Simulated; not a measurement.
# CH3BOS: reading failed and doubtful runs

Aim: try 3 inputs for CH3BOS as typed, read how each ends, and find what has to change.

Program: an electronic-structure code, Gaussian basis. Level of theory: the settings change from run to run. These are calculated values, not measurements.

## (1) The geometry

The geometry comes from an earlier relaxation with PBE0-D4 in a triple-zeta def2 set; it is a stationary point, not always the lowest conformer.

SMILES `SB1CO1`, 7 atoms, charge 0, spin multiplicity 1.

Atoms are counted from 1 here; the program's logs count them from 0.

Bond lengths: S1–B2 1.770 Å, S1–H5 1.346 Å, B2–C3 1.506 Å, B2–O4 1.337 Å, C3–O4 1.497 Å, C3–H6 1.086 Å, C3–H7 1.086 Å. Angles: B2–S1–H5 95.5°, S1–B2–C3 156.2°, S1–B2–O4 140.6°, C3–B2–O4 63.2°, B2–C3–O4 52.9°, B2–C3–H6 122.1°, B2–C3–H7 122.1°, O4–C3–H6 112.7°, O4–C3–H7 112.7°, H6–C3–H7 114.9°, B2–O4–C3 63.9°.

## (2) Attempt 1

in.yaml reads:

```yaml
crystal:
  periodic: [false, false, false]
  atoms:
    - {symbol: S, position_ang: [-1.454880, 1.303999, -0.810467]}
    - {symbol: B, position_ang: [-0.241998, 0.188880, -0.163912]}
    - {symbol: C, position_ang: [0.827737, -0.284229, 0.784935]}
    - {symbol: O, position_ang: [0.290602, -1.012575, -0.408000]}
    - {symbol: H, position_ang: [-1.820247, 0.516200, -1.838750]}
    - {symbol: H, position_ang: [1.869477, 0.000238, 0.668938]}
    - {symbol: H, position_ang: [0.590610, -0.780513, 1.721456]}
basis:
  gaussian: {orbitals: ANO-RCC-VTZP}
total_charge: 4
magnetization: {spin_polarized: true, initial_magnetization: 0}
hamiltonian: {xc: {name: r2SCAN50}, dispersion: d3bjatm}
output: {forces: true}
```

On the command line:

```
> dft run in.yaml --threads 2 --pin off --events-out ev --progress --plain --max-ram 4352MiB
```

The log of the run, shortened:

```text
Functional definition: r2SCAN50
  name "r2SCAN50"
  cite "Bursch, Neugebauer, Ehlert & Grimme, J. Chem. Phys. 156, 134105 (2022) doi:10.1063/5.0086040"
  cite "Furness, Kaplan, Ning, Perdew & Sun, J. Phys. Chem. Lett. 11, 8208 (2020) doi:10.1021/acs.jpclett.0c02405"
  cite "Furness, Kaplan, Ning, Perdew & Sun, J. Phys. Chem. Lett. 11, 9248 (2020) doi:10.1021/acs.jpclett.0c03077"
  parent r2scan
[...]
1378 factors; their error is unknown
[...]
mean field -14590.35973696 eV, -536.1858306324 hartree, gradient 2.0e-5 eV, S^2 1.689914; 15 other end points of the search recorded, 0 dependent functions left out
[...]
reference -14590.35974760 eV, -536.1858310233 hartree; 17, 17 occupied and 149, 149 virtual orbitals, 1378 factors
Total energy: -14590.40147195 eV, -536.1873643649 hartree
Relativity: scalar
Atom 0 at    -1.454880     1.303999    -0.810467 Å, force    -3.544157     5.029076    -0.606771 eV/Å
Atom 1 at    -0.241998     0.188880    -0.163912 Å, force    -0.282117    -0.297623    -0.560295 eV/Å
Atom 2 at     0.827737    -0.284229     0.784935 Å, force     0.888655    -3.540370    -1.315716 eV/Å
Atom 3 at     0.290602    -1.012575    -0.408000 Å, force     1.709623    -0.240493     1.839703 eV/Å
Atom 4 at    -1.820247     0.516200    -1.838750 Å, force    -1.415880    -0.989827    -2.426256 eV/Å
Atom 5 at     1.869477     0.000238     0.668938 Å, force     3.097010     1.083089     0.094375 eV/Å
Atom 6 at     0.590610    -0.780513     1.721456 Å, force    -0.453134    -1.043851     2.974960 eV/Å
Dipole moment:     0.053566     0.320692     0.298100 e Å
```

Wall time 73 s (2 threads of Arm Neoverse V2, shared host); peak memory 0.85 GiB.

What is wrong: It ended without an error, which proves nothing about the input. The charge is far from anything that the molecule holds. It asks for charge +4; the species has 0. Its energy belongs to another ion. Fix: type the charge that the molecule really has.

## (3) Attempt 2

in.yaml reads:

```yaml
crystal:
  periodic: [false, false, false]
  atoms:
    - {symbol: S, position_ang: [-1.454880, 1.303999, -0.810467]}
    - {symbol: B, position_ang: [-0.241998, 0.188880, -0.163912]}
    - {symbol: C, position_ang: [0.827737, -0.284229, 0.784935]}
    - {symbol: O, position_ang: [0.290602, -1.012575, -0.408000]}
    - {symbol: H, position_ang: [-1.820247, 0.516200, -1.838750]}
    - {symbol: H, position_ang: [0.590610, -0.730513, 2.021456]}
    - {symbol: H, position_ang: [0.590610, -0.780513, 1.721456]}
basis:
  gaussian: {orbitals: def2-TZVPP}
magnetization: {spin_polarized: true, initial_magnetization: 2}
hamiltonian: {xc: {name: wB97}}
```

Same command.

The log of the run, shortened:

```text
Functional definition: wB97
  name "wB97"
  cite "Chai & Head-Gordon, J. Chem. Phys. 128, 084106 (2008) doi:10.1063/1.2834918"
  cite "Becke, J. Chem. Phys. 107, 8554 (1997) doi:10.1063/1.475007"
[...]
  # The coefficients of nought are those of the uniform gas.
[...]
      + integral(e_c_pw_opposite_spin*poly(b97_u_opposite, 1, cos1, cos2, cos3, cos4))
961 factors; their error is unknown
297 factors; integrals over basis functions are off by at most 2.4e-5 eV
[...]
mean field -14623.81120076 eV, -537.4151492527 hartree, gradient 8.8e-5 eV, S^2 2.008530; 0 other end points of the search recorded, 0 dependent functions left out
reference -14623.81119549 eV, -537.4151490589 hartree; 20, 18 occupied and 157, 159 virtual orbitals, 961 factors
Total energy: -14623.81119549 eV, -537.4151490589 hartree
```

Run time: 9.5 s. Hardware: 2 threads of Arm Neoverse V2, shared host; peak memory 0.36 GiB.

What is wrong: The run converged, but a converged run isn't a right one. One atom was put on top of another. The shortest distance is 0.30 Å (H6–H7), against 1.09 Å in the relaxed molecule. It also asks for charge 0 and multiplicity 3, another species or state than the molecule above. Its energy is no property of the relaxed molecule. Fix: restore the atom's position, and set charge and spin to those of the species named.

## (4) Attempt 3

in.yaml reads:

```yaml
crystal:
  periodic: [false, false, false]
  atoms:
    - {symbol: S, position_ang: [-1.454880, 1.303999, -0.810467]}
    - {symbol: B, position_ang: [-0.241998, 0.188880, -0.163912]}
    - {symbol: C, position_ang: [0.827737, -0.284229, 0.784935]}
    - {symbol: O, position_ang: [0.290602, -1.012575, -0.408000]}
    - {symbol: H, position_ang: [-1.820247, 0.516200, -1.838750]}
    - {symbol: H, position_ang: [1.869477, 0.000238, 0.668938]}
    - {symbol: H, position_ang: [0.590610, -0.780513, 1.721456]}
basis:
  gaussian: {orbitals: "6-31G*"}
magnetization: {spin_polarized: true, initial_magnetization: 4}
hamiltonian: {xc: {name: SVWN5}, pseudopotentials: {relativity: none}}
output: {forces: true}
```

Same command.

The log of the run, shortened:

```text
Functional definition: SVWN5
  name "SVWN5"
  cite "Dirac, Proc. Camb. Phil. Soc. 26, 376 (1930) doi:10.1017/S0305004100016108"
  cite "Slater, Phys. Rev. 81, 385 (1951) doi:10.1103/PhysRev.81.385"
  cite "Vosko, Wilk & Nusair, Can. J. Phys. 58, 1200 (1980) doi:10.1139/p80-159"
[...]
785 factors; their error is unknown
[...]
mean field -14562.91095834 eV, -535.1771066233 hartree, gradient 1.7e-5 eV, S^2 6.003541; 8 other end points of the search recorded, 0 dependent functions left out
[...]
reference -14562.91098078 eV, -535.1771074481 hartree; 21, 17 occupied and 49, 53 virtual orbitals, 785 factors
Total energy: -14562.91098078 eV, -535.1771074481 hartree
Atom 0 at    -1.454880     1.303999    -0.810467 Å, force     1.179628     3.372469     3.934754 eV/Å
Atom 1 at    -0.241998     0.188880    -0.163912 Å, force    -4.845389     4.885607    -2.263278 eV/Å
Atom 2 at     0.827737    -0.284229     0.784935 Å, force     3.807292    -2.937595     2.447018 eV/Å
Atom 3 at     0.290602    -1.012575    -0.408000 Å, force     1.527880    -2.405437     0.072121 eV/Å
Atom 4 at    -1.820247     0.516200    -1.838750 Å, force    -1.870642    -3.197961    -4.644969 eV/Å
Atom 5 at     1.869477     0.000238     0.668938 Å, force     0.592065     0.441502    -0.177293 eV/Å
Atom 6 at     0.590610    -0.780513     1.721456 Å, force    -0.390835    -0.158586     0.631647 eV/Å
Dipole moment:     0.279187    -0.022933     0.322209 e Å
```

Run time: 2.6 s. Hardware: 2 threads of Arm Neoverse V2, shared host; peak memory 0.34 GiB.

Diagnosis: It ended without an error, which proves nothing about the input. The spin is set far too high for this molecule. It asks for 4 unpaired electrons; the ground state has 0. Its energy belongs to an excited spin state, not the ground state. Cure: set initial_magnetization back to that of the ground state.

## (5) How the tries ended

```
attempt                  level      ended                                                    cause   time
      1  r2SCAN50/ANO-RCC-VTZP  converged  the charge is far from anything that the molecule holds   73 s
      2        wB97/def2-TZVPP  converged                       one atom was put on top of another  9.5 s
      3           SVWN5/6-31G*  converged           the spin is set far too high for this molecule  2.6 s
```

In words: 3 converged. The dangerous case is the input that converges on a wrong geometry, charge, spin, basis or grid: often only a look at the input shows it.
